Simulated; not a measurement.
# ScPt: energies, forces and stress near the listed structure, part 2 of 2

Aim: see how energy, forces, stress and gap of ScPt answer to random distortions, further strains and shifts, distortions that keep the symmetry, other functionals. Nothing is relaxed unless a step says so.

DFT PBE, scalar-relativistic, plane waves, PAW. The steps go on from the part before.

**6. Functional and cell changed: r2SCAN**

The change: strain xx, yy, zz, yz, xz, xy = -2.4, -2.4, -2.4, +0.0, +0.0, +0.0 %.

Input file input.yaml:

```yaml
crystal:
  lattice:
    - [3.189885, 0.0, 0.0]
    - [0.0, 3.189885, 0.0]
    - [0.0, 0.0, 3.189885]
  atoms:
    - { symbol: Sc, position: [0.5, 0.5, 0.5] }
    - { symbol: Pt, position: [0.0, 0.0, 0.0] }
basis:
  ecutwfc: 500
kpoints:
  mp_grid: { grid: [14, 14, 14] }
hamiltonian:
  xc: r2scan
scf:
  occupations: { method: gaussian, width: 0.1 }
output:
  forces: true
  stress: true
  eigenvalues: true
```

Started as:

```sh
$ dft run input.yaml --threads 1 --pin off --max-ram 1331MiB --backend cpu --events-out ev --progress --plain --runs-dir out
```

The program printed, cut to the lines that bear on the results:

```text
Warning: RAYON_NUM_THREADS=1 ignored (pool sized by the plan → 1); use --threads N
[...]
Pseudopotentials: kind: paw
Pseudopotential: Sc, paw, valence charge 11, recommended cutoff 500 eV (meta_gga), Sc.paw
Pseudopotential: Pt, paw, valence charge 18, recommended cutoff 500 eV (meta_gga), Pt.paw
Functional definition: r2SCAN
[...]
Crystal: 2 atoms, lattice volume = 32.458 Å³
Basis set: ecut = 500 eV, 799 PW (Γ), exchange–correlation on 96×96×96 points (64 copies of the dense FFT grid, shifted against one another)
Bands: 19, of which v1, the nominal top of the filled ones, is band 15 counted from 1 (14 counted from 0)
Symmetry: 48 space group operations
Space group: Pm-3m (ITA 221), of the structure as read, at distance tolerance 3.2e-5 Å
k-points: 120 of 2744
[...]
SCF iter   1: F=—  HF=-14679.862857 eV  |F-HF|=—  |Δ(HF+E_count)|=         —  Δρ=1.99e-2  dr2=2.22e-1  dr2_τ=3.72e-2  ethr=1.77e-3  ⟨swp⟩=4.8  Hψ=9074  notcnv=0
[...]
SCF iter   7: F=-14679.873829 eV  HF=-14679.873829 eV  |F-HF|=3.32e-8  |Δ(HF+E_count)|=   4.61e-7  Δρ=1.03e-5  dr2=2.41e-8  dr2_τ=9.42e-10  ethr=3.45e-10  ⟨swp⟩=6.3  Hψ=9307  notcnv=0
[...]
SCF converged after 7 iterations
Free energy (F): -14679.873829 eV
[...]
E sigma→0 (E₀):  -14679.871657 eV
Entropy (-TS):   -0.004344 eV (-2.172 meV/atom)
Fermi energy:    18.803556 eV
[...]
--- Forces (eV/Å), atoms counted from 1 ---
  atom   1  Sc     0.00000000    -0.00000000     0.00000000
  atom   2  Pt    -0.00000000     0.00000000    -0.00000000
[...]
--- Stress (GPa, compression-positive) ---
       16.021786      -0.000000       0.000000
       -0.000000      16.021786       0.000000
        0.000000       0.000000      16.021786
  P = ⅓ Tr σ = 16.0218 GPa (160.218 kbar)
--- Band table (eV; the first three rows and the last of 120) ---
  k-point 0: bands = ["-82.1502", "-35.7636", "-35.7636", "-35.7636", "-33.0671", "-10.6013", "-10.6013", "-10.6013", "9.8383", "12.7428", "12.7428", "15.5479", "15.5479", "15.5479", "20.5812", "20.5812", "22.7520", "22.7520", "22.7520"]
[...]
```

Wall time 5.8 s (1 thread of an x86-64 CPU, shared host); peak memory 0.56 GiB.

**7. Random moves and strain, cell strained**

The change: strain xx, yy, zz, yz, xz, xy = -0.3, -2.6, +1.1, +1.5, -0.6, +0.2 %; atoms moved by 0.06 Å root mean square, at most 0.06 Å.

Input file input.yaml:

```yaml
crystal:
  lattice:
    - [3.2597322, 0.0074883, -0.0206337]
    - [0.0074883, 3.1844895, 0.0476112]
    - [-0.0206337, 0.0476112, 3.3054468]
  atoms:
    - { symbol: Sc, position: [0.4862415902, 0.4947308869, 0.4890642202] }
    - { symbol: Pt, position: [0.0137584098, 0.0052691131, 0.0109357798] }
basis:
  ecutwfc: 420
kpoints:
  mp_grid: { grid: [12, 12, 12] }
hamiltonian:
  xc: pbe
scf:
  occupations: { method: gaussian, width: 0.1 }
output:
  forces: true
  stress: true
  eigenvalues: true
```

Started as:

```sh
$ dft run input.yaml --threads 1 --pin off --max-ram 1331MiB --backend cpu --events-out ev --progress --plain --runs-dir out
```

The program printed, cut to the lines that bear on the results:

```text
Warning: RAYON_NUM_THREADS=1 ignored (pool sized by the plan → 1); use --threads N
[...]
[... 4 set-up lines as earlier in the session ...]
[...]
Crystal: 2 atoms, lattice volume = 34.304 Å³
Basis set: ecut = 420 eV, 683 PW (Γ), exchange–correlation on 48×48×48 points (8 copies of the dense FFT grid, shifted against one another)
Bands: 19, of which v1, the nominal top of the filled ones, is band 15 counted from 1 (14 counted from 0)
[... 1 set-up line as earlier in the session ...]
Space group: P1 (ITA 1), of the structure as read, at distance tolerance 3.2e-5 Å
k-points: 868 of 1728 (time reversal used)
[...]
SCF iter   1: F=—  HF=-14661.173035 eV  |F-HF|=—  |Δ(HF+E_count)|=         —  Δρ=3.61e-3  dr2=4.52e-3  ethr=1.77e-3  ⟨swp⟩=4.1  Hψ=64571  notcnv=0
[...]
SCF iter   6: F=-14661.173021 eV  HF=-14661.173021 eV  |F-HF|=1.74e-9  |Δ(HF+E_count)|=   1.74e-8  Δρ=2.71e-6  dr2=2.77e-9  ethr=2.93e-10  ⟨swp⟩=3.0  Hψ=58636  notcnv=0
[...]
SCF converged after 6 iterations
Free energy (F): -14661.173021 eV
[...]
E sigma→0 (E₀):  -14661.169189 eV
Entropy (-TS):   -0.007664 eV (-3.832 meV/atom)
Fermi energy:    17.601733 eV
[...]
--- Forces (eV/Å), atoms counted from 1 ---
  atom   1  Sc     0.40385022     0.10259897     0.32377645
  atom   2  Pt    -0.40380560    -0.10252556    -0.32378234
[...]
--- Stress (GPa, compression-positive) ---
        8.542576      -0.246104       1.247428
       -0.246104       8.982733      -1.780001
        1.247428      -1.780001       7.921905
  P = ⅓ Tr σ = 8.4824 GPa (84.824 kbar)
--- Band table (eV; the first three rows and the last of 868) ---
  k-point 0: bands = ["-81.0752", "-35.3065", "-35.2861", "-35.2729", "-32.1569", "-10.7000", "-10.6865", "-10.6653", "9.4129", "12.2333", "12.2542", "14.5609", "14.7005", "14.8644", "18.9603", "19.1935", "21.0348", "21.1430", "21.2536"]
[...]
```

Wall time 23 s (1 thread of an x86-64 CPU, shared host); peak memory 0.94 GiB.

**8. Functional and cell changed: r2SCAN**

What differs from the listed cell: strain xx, yy, zz, yz, xz, xy = -1.9, -1.9, -1.9, +0.0, +0.0, +0.0 %.

Input file input.yaml:

```yaml
crystal:
  lattice:
    - [3.2071833, 0.0, 0.0]
    - [0.0, 3.2071833, 0.0]
    - [0.0, 0.0, 3.2071833]
  atoms:
    - { symbol: Sc, position: [0.5, 0.5, 0.5] }
    - { symbol: Pt, position: [0.0, 0.0, 0.0] }
basis:
  ecutwfc: 500
kpoints:
  mp_grid: { grid: [14, 14, 14] }
hamiltonian:
  xc: r2scan
scf:
  occupations: { method: gaussian, width: 0.1 }
output:
  forces: true
  stress: true
  eigenvalues: true
```

Started as:

```sh
$ dft run input.yaml --threads 1 --pin off --max-ram 1331MiB --backend cpu --events-out ev --progress --plain --runs-dir out
```

The program printed, cut to the lines that bear on the results:

```text
Warning: RAYON_NUM_THREADS=1 ignored (pool sized by the plan → 1); use --threads N
[...]
[... 4 set-up lines as earlier in the session ...]
[...]
Crystal: 2 atoms, lattice volume = 32.989 Å³
Basis set: ecut = 500 eV, 847 PW (Γ), exchange–correlation on 96×96×96 points (64 copies of the dense FFT grid, shifted against one another)
Bands: 19, of which v1, the nominal top of the filled ones, is band 15 counted from 1 (14 counted from 0)
[... 2 set-up lines as earlier in the session ...]
k-points: 120 of 2744
[...]
SCF iter   1: F=—  HF=-14679.913811 eV  |F-HF|=—  |Δ(HF+E_count)|=         —  Δρ=1.99e-2  dr2=2.27e-1  dr2_τ=3.52e-2  ethr=1.77e-3  ⟨swp⟩=4.8  Hψ=9041  notcnv=0
[...]
SCF iter   7: F=-14679.921195 eV  HF=-14679.921195 eV  |F-HF|=3.63e-8  |Δ(HF+E_count)|=   5.04e-7  Δρ=9.92e-6  dr2=2.17e-8  dr2_τ=9.47e-10  ethr=3.45e-10  ⟨swp⟩=6.2  Hψ=9273  notcnv=0
[...]
SCF converged after 7 iterations
Free energy (F): -14679.921195 eV
[...]
E sigma→0 (E₀):  -14679.919062 eV
Entropy (-TS):   -0.004265 eV (-2.133 meV/atom)
Fermi energy:    18.436405 eV
[...]
--- Forces (eV/Å), atoms counted from 1 ---
  atom   1  Sc     0.00000000    -0.00000000     0.00000000
  atom   2  Pt    -0.00000000     0.00000000     0.00000000
[...]
--- Stress (GPa, compression-positive) ---
       12.611026       0.000000       0.000000
        0.000000      12.611026       0.000000
        0.000000       0.000000      12.611026
  P = ⅓ Tr σ = 12.6110 GPa (126.110 kbar)
--- Band table (eV; the first three rows and the last of 120) ---
  k-point 0: bands = ["-82.4639", "-36.0750", "-36.0750", "-36.0750", "-33.4727", "-11.0072", "-11.0072", "-11.0072", "9.5682", "12.5066", "12.5066", "15.2382", "15.2382", "15.2382", "20.1955", "20.1955", "22.3177", "22.3177", "22.3177"]
[...]
```

Wall time 4.7 s (1 thread of an x86-64 CPU, shared host); peak memory 0.56 GiB.

**9. A distortion that keeps the symmetry**

The change: strain xx, yy, zz, yz, xz, xy = -0.6, -0.6, -0.6, +0.0, +0.0, +0.0 %.

Input file input.yaml:

```yaml
crystal:
  lattice:
    - [3.251361, 0.0, 0.0]
    - [0.0, 3.251361, 0.0]
    - [0.0, 0.0, 3.251361]
  atoms:
    - { symbol: Sc, position: [0.5, 0.5, 0.5] }
    - { symbol: Pt, position: [0.0, 0.0, 0.0] }
basis:
  ecutwfc: 420
kpoints:
  mp_grid: { grid: [14, 14, 14] }
hamiltonian:
  xc: pbe
scf:
  occupations: { method: gaussian, width: 0.1 }
output:
  forces: true
  stress: true
  eigenvalues: true
  populations: true
```

Started as:

```sh
$ dft run input.yaml --threads 1 --pin off --max-ram 1331MiB --backend cpu --events-out ev --progress --plain --runs-dir out
```

The program printed, cut to the lines that bear on the results:

```text
Warning: RAYON_NUM_THREADS=1 ignored (pool sized by the plan → 1); use --threads N
[...]
[... 4 set-up lines as earlier in the session ...]
[...]
Crystal: 2 atoms, lattice volume = 34.371 Å³
Basis set: ecut = 420 eV, 691 PW (Γ), exchange–correlation on 48×48×48 points (8 copies of the dense FFT grid, shifted against one another)
Bands: 19, of which v1, the nominal top of the filled ones, is band 15 counted from 1 (14 counted from 0)
[... 2 set-up lines as earlier in the session ...]
k-points: 120 of 2744
[...]
SCF iter   1: F=—  HF=-14661.226607 eV  |F-HF|=—  |Δ(HF+E_count)|=         —  Δρ=3.51e-3  dr2=4.74e-3  ethr=1.77e-3  ⟨swp⟩=4.3  Hψ=8940  notcnv=0
[...]
SCF converged after 6 iterations
Free energy (F): -14661.226569 eV
[...]
E sigma→0 (E₀):  -14661.223953 eV
Entropy (-TS):   -0.005232 eV (-2.616 meV/atom)
Fermi energy:    17.556323 eV
[...]
--- Forces (eV/Å), atoms counted from 1 ---
  atom   1  Sc     0.00000000    -0.00000000    -0.00000000
  atom   2  Pt    -0.00000000     0.00000000     0.00000000
[...]
--- Stress (GPa, compression-positive) ---
        7.288323       0.000000       0.000000
        0.000000       7.288323       0.000000
        0.000000       0.000000       7.288323
  P = ⅓ Tr σ = 7.2883 GPa (72.883 kbar)
--- Band table (eV; the first three rows and the last of 120) ---
  k-point 0: bands = ["-81.0963", "-35.3084", "-35.3084", "-35.3084", "-32.2201", "-10.7447", "-10.7447", "-10.7447", "9.3771", "12.2282", "12.2282", "14.6870", "14.6870", "14.6870", "19.0661", "19.0661", "21.0988", "21.0988", "21.0988"]
[...]
--- Löwdin populations: 2 sites ---
  site symbol       q [e]
     0     Sc     10.7190
     1     Pt     18.0470
  spilling = 0.008068 (of n_electrons = 29.000000)
```

Run time: 4.2 s. Hardware: 1 thread of an x86-64 CPU, shared host; peak memory 0.45 GiB.

Site by site:

| atom | Löwdin electrons |
| --- | --- |
| Sc1 | 10.72 |
| Pt2 | 18.05 |

The Löwdin counts miss 0.23 of the 29 electrons, which the atomic orbitals do not span, so they are no charges.

**10. Results**

The summary covers parts 1 to 2.

```
step                                             case  energy (meV/atom)  pressure (GPa)  largest force (eV/Å)  gap on the mesh (eV)
   2               a random distortion, cell strained               +0.0             0.7                  0.66                  0.00
   3  another functional, on a distorted cell: PBEsol                n/a            -4.5                  0.00                  0.00
   4                  a change within the space group             -38.5*             3.8                  0.00                  0.00
   5                   a distortion of lower symmetry            +223.2*             0.9                  2.00                  0.00
   6              functional and cell changed: r2SCAN                n/a            16.0                  0.00                  0.00
   7           random moves and strain, cell strained               +1.7             8.5                  0.53                  0.00
   8              functional and cell changed: r2SCAN                n/a            12.6                  0.00                  0.00
   9             a distortion that keeps the symmetry             -25.7*             7.3                  0.00                  0.00
```

Energies are counted from step 2, with the smearing taken to zero; a star marks another k mesh, which can shift energies by itself, so starred rows don't rank against the others. Other atoms or functionals have another zero of energy (n/a). A gap of 0.00 means none on the mesh at this level.

**Reading.** Among the distorted cells of the listed formula and level the largest force, 2.00 eV/Å, comes in step 5, shared by 2 atoms. The distorted cells of the listed formula and level show no gap on the mesh. Spin-orbit coupling is left out for Pt.
